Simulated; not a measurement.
**C₂H₇BSe: trial inputs and their diagnosis**

Aim: try 3 inputs for C₂H₇BSe as typed, read how each ends, and find what has to change.

Method: the settings change from run to run; program: unnamed code, Gaussian basis.

## 1. The relaxed structure

The geometry comes from an earlier relaxation with PBE0-D4 in a triple-zeta def2 set; it is a stationary point, not always the lowest conformer.

SMILES `CB(C)[SeH]`, 11 atoms, charge 0, spin multiplicity 1.

Atoms are counted from 1 here; the program's logs count them from 0.

Bond lengths: C1–B2 1.567 Å, C1–H5 1.091 Å, C1–H6 1.097 Å, C1–H7 1.095 Å, B2–C3 1.564 Å, B2–Se4 1.936 Å, C3–H8 1.095 Å, C3–H9 1.098 Å, C3–H10 1.091 Å, Se4–H11 1.469 Å. Angles: B2–C1–H5 115.6°, B2–C1–H6 108.5°, B2–C1–H7 110.5°, H5–C1–H6 107.6°, H5–C1–H7 108.5°, H6–C1–H7 105.6°, C1–B2–C3 121.6°, C1–B2–Se4 116.4°, C3–B2–Se4 122.0°, B2–C3–H8 111.4°, B2–C3–H9 107.8°, B2–C3–H10 115.3°, H8–C3–H9 105.7°, H8–C3–H10 108.8°, H9–C3–H10 107.3°, B2–Se4–H11 97.6°.

## 2. Attempt 1

The input, in.yaml:

```yaml
crystal:
  periodic: [false, false, false]
  atoms:
    - {symbol: C, position_ang: [0.048868, 1.290210, -0.851628]}
    - {symbol: B, position_ang: [-0.139328, -0.144595, -0.251626]}
    - {symbol: C, position_ang: [0.328511, -0.492651, 1.200043]}
    - {symbol: Se, position_ang: [-0.956559, -1.462652, -1.410182]}
    - {symbol: H, position_ang: [-0.164465, 1.387491, -1.917403]}
    - {symbol: H, position_ang: [-0.613391, 1.981799, -0.315713]}
    - {symbol: H, position_ang: [1.065632, 1.653407, -0.666494]}
    - {symbol: H, position_ang: [0.131738, 0.332898, 1.891502]}
    - {symbol: H, position_ang: [1.419989, -0.612250, 1.182295]}
    - {symbol: H, position_ang: [-0.090573, -1.409140, 1.617275]}
    - {symbol: H, position_ang: [-0.965120, -2.581417, -0.457569]}
basis:
  gaussian: {orbitals: def2-TZVPP}
hamiltonian: {xc: {name: HF}}
correlation: {method: mp2, frozen_orbitals: {C: 0}}
scf: {lower_state_search: off}
output: {forces: true}
```

Command:

```bash
$ dft run in.yaml --threads 4 --pin off --events-out ev --progress --plain --max-ram 10444MiB
```

The log of the run:

```text
Functional definition: HF
  name "HF"
  cite "Fock, Z. Phys. 61, 126 (1930) doi:10.1007/BF01340294"
  parent pbe
  exchange = exact_x
  correlation = 0
these checks for a lower state are left out or cut short: starts, cluster_reference, orbital_swaps, neighbouring_geometries, increment
Error: "frozen_orbitals" has no count for B
```

It took 0.05 s on 4 threads of Arm Neoverse V2, shared host.

**Diagnosis.** The program refused the input. Frozen orbitals are typed for one element alone, and the program wants a count for each. Cure: leave frozen_orbitals out, or give every element a count that its core really has.

## 3. Attempt 2

The input, in.yaml:

```yaml
crystal:
  periodic: [false, false, false]
  atoms:
    - {symbol: C, position_ang: [0.062045, 1.190507, -0.790922]}
    - {symbol: B, position_ang: [-0.221549, -0.136886, -0.354173]}
    - {symbol: C, position_ang: [0.414463, -0.627209, 1.173353]}
    - {symbol: Se, position_ang: [-0.995898, -1.537075, -1.288692]}
    - {symbol: H, position_ang: [-0.212486, 1.537656, -1.863564]}
    - {symbol: H, position_ang: [-0.616222, 1.869752, -0.316298]}
    - {symbol: H, position_ang: [1.166019, 1.595111, -0.733320]}
    - {symbol: H, position_ang: [0.227900, 0.339868, 1.940619]}
    - {symbol: H, position_ang: [1.313820, -0.545282, 1.136712]}
    - {symbol: H, position_ang: [-0.161730, -1.483057, 1.716598]}
    - {symbol: H, position_ang: [-0.975994, -2.575510, -0.400676]}
basis:
  gaussian: {orbitals: def2-TZVPPP}
hamiltonian: {xc: {name: HF}}
```

Launched as before.

The log of the run:

```text
Error: <dir> can't be read: No such file or directory (os error 2)
```

Run time: 0.05 s. Hardware: 4 threads of Arm Neoverse V2, shared host.

**Diagnosis.** The run ended at the input check. Its message: «<dir> can't be read: No such file or directory (os error 2)» The basis set isn't in the library under that name. What to do: name a listed orbital basis. Its coordinates are also moved off the relaxed structure.

## 4. Attempt 3

The input, in.yaml:

```yaml
crystal:
  periodic: [false, false, false]
  atoms:
    - {symbol: C, position_ang: [0.083726, 1.182432, -0.860352]}
    - {symbol: B, position_ang: [-0.085456, -0.175794, -0.213323]}
    - {symbol: C, position_ang: [0.364886, -0.394403, 1.223451]}
    - {symbol: Se, position_ang: [-1.029972, -1.458897, -1.412566]}
    - {symbol: H, position_ang: [-0.254887, 1.517823, -1.998533]}
    - {symbol: H, position_ang: [-0.689249, 1.931151, -0.409031]}
    - {symbol: H, position_ang: [1.002006, 1.654830, -0.736302]}
    - {symbol: H, position_ang: [0.057083, 0.316460, 1.734420]}
    - {symbol: H, position_ang: [1.351562, -0.588776, 1.111557]}
    - {symbol: H, position_ang: [-0.047549, -1.521585, 1.540471]}
    - {symbol: H, position_ang: [-0.951551, -2.665154, -0.495779]}
basis:
  gaussian: {orbitals: cc-pVTZ-DK, fitting: {mean_field: cc-pVTZ-jkfit}}
magnetization: {spin_polarized: true, initial_magnetization: 2}
hamiltonian: {xc: {name: CAM-B3LYP}}
relax: {f_tol: 0.001, max_steps: 3}
output: {forces: true}
```

Same command.

The log of the run:

```text
Functional definition: CAM-B3LYP
  name "CAM-B3LYP"
  cite "Yanai, Tew & Handy, Chem. Phys. Lett. 393, 51 (2004) doi:10.1016/j.cplett.2004.06.011"
  cite "Iikura, Tsuneda, Yanai & Hirao, J. Chem. Phys. 115, 3540 (2001) doi:10.1063/1.1383587"
  cite "Becke, Phys. Rev. A 38, 3098 (1988) doi:10.1103/PhysRevA.38.3098"
  cite "Lee, Yang & Parr, Phys. Rev. B 37, 785 (1988) doi:10.1103/PhysRevB.37.785"
  cite "Vosko, Wilk & Nusair, Can. J. Phys. 58, 1200 (1980) doi:10.1139/p80-159"
  parameter alpha = 0.19
  parameter beta = 0.46
  parameter omega = 0.33/bohr
  parameter ac = 0.81
  # Exact exchange under (alpha + beta erf(omega r))/r, Becke's under what is left of 1/r.
  exchange = (1 - alpha - beta)*b88_x + beta*b88_x_sr(omega) + alpha*exact_x + beta*exact_x_lr(omega)
  correlation = (1 - ac)*vwn5_c + ac*lyp_c
654 factors; integrals over basis functions are off by at most 7.2e-1 eV
654 factors; integrals over basis functions are off by at most 7.9e-7 eV
mean field evaluation 1: about -68972.1754 eV, gradient 4.9e1 eV
mean field evaluation 2: about -68944.5498 eV, gradient 7.6e1 eV
mean field evaluation 4: about -68983.6818 eV, gradient 6.0e0 eV
mean field evaluation 8: about -68983.9408 eV, gradient 1.7e-1 eV
mean field evaluation 16: about -68983.9432 eV, gradient 6.1e-3 eV
mean field evaluation 32: about -68983.9433 eV, gradient 9.0e-6 eV
mean field -68983.94325322 eV, -2535.1131555596 hartree, gradient 9.0e-6 eV, S^2 2.006832; 4 other end points of the search recorded, 0 dependent functions left out
the calculation of the forces begins
reference -68983.94339156 eV, -2535.1131606435 hartree; 30, 28 occupied and 201, 203 virtual orbitals, 654 factors
relax step   1: F+E_penalty+E_count = -68983.94325322 eV  Δ(F+E_penalty+E_count) = +0.000e0 eV  max|allowed force component| = 1.013e1 eV/Å  Δτ_max = 0.0000 Å  (104 SCF iters, accepted)
these checks for a lower state are left out or cut short: starts, cluster_reference, orbital_swaps, neighbouring_geometries, increment
654 factors; integrals over basis functions are off by at most 7.3e-1 eV
654 factors; integrals over basis functions are off by at most 8.4e-7 eV
mean field -68985.79112017 eV, -2535.1810634176 hartree, gradient 1.7e-5 eV, S^2 2.006546; 0 other end points of the search recorded, 0 dependent functions left out
the calculation of the forces begins
reference -68985.79126341 eV, -2535.1810686815 hartree; 30, 28 occupied and 201, 203 virtual orbitals, 654 factors
relax step   2: F+E_penalty+E_count = -68985.79112017 eV  Δ(F+E_penalty+E_count) = -1.848e0 eV  max|allowed force component| = 2.899e0 eV/Å  Δτ_max = 0.1673 Å  (54 SCF iters, accepted)
these checks for a lower state are left out or cut short: starts, cluster_reference, orbital_swaps, neighbouring_geometries, increment
654 factors; integrals over basis functions are off by at most 7.3e-1 eV
654 factors; integrals over basis functions are off by at most 8.7e-7 eV
mean field -68986.30274897 eV, -2535.1998654291 hartree, gradient 2.4e-5 eV, S^2 2.005427; 0 other end points of the search recorded, 0 dependent functions left out
the calculation of the forces begins
reference -68986.30288988 eV, -2535.1998706076 hartree; 30, 28 occupied and 201, 203 virtual orbitals, 654 factors
relax step   3: F+E_penalty+E_count = -68986.30274897 eV  Δ(F+E_penalty+E_count) = -5.116e-1 eV  max|allowed force component| = 1.034e0 eV/Å  Δτ_max = 0.1994 Å  (67 SCF iters, accepted)
Error: geometry relaxation did not converge after 3 steps: max|allowed force component| = 1.03e0 eV/Å (threshold 1.0e-3). Raise `relax.max_steps` over both its present limit and 3, loosen `relax.f_tol`, or start from a geometry closer to equilibrium. Where this run's directory can be resumed (`checkpoint.write`), a resume goes on for up to `relax.max_steps` more
```

Wall time 27 s (4 threads of Arm Neoverse V2, shared host); peak memory 0.91 GiB.

Diagnosis: The run did not converge. The relaxation is allowed too few steps for its threshold. The start was also shaken off the relaxed geometry, so there is far to go. It also asks for charge 0 and multiplicity 3, another species or state than the molecule above. Fix: raise relax.max_steps, and set charge and spin to those of the species named.

## 5. Summary

| attempt | level | ended | cause | time |
| --- | --- | --- | --- | --- |
| 1 | MP2/def2-TZVPP | refused | frozen orbitals are typed for one element alone, and the program wants a count for each | 0.05 s |
| 2 | HF/def2-TZVPPP | refused | the basis set isn't in the library under that name | 0.05 s |
| 3 | CAM-B3LYP/cc-pVTZ-DK | not converged | the relaxation is allowed too few steps for its threshold | 27 s |

2 refused, 1 not converged. A refusal costs next to no computing time.
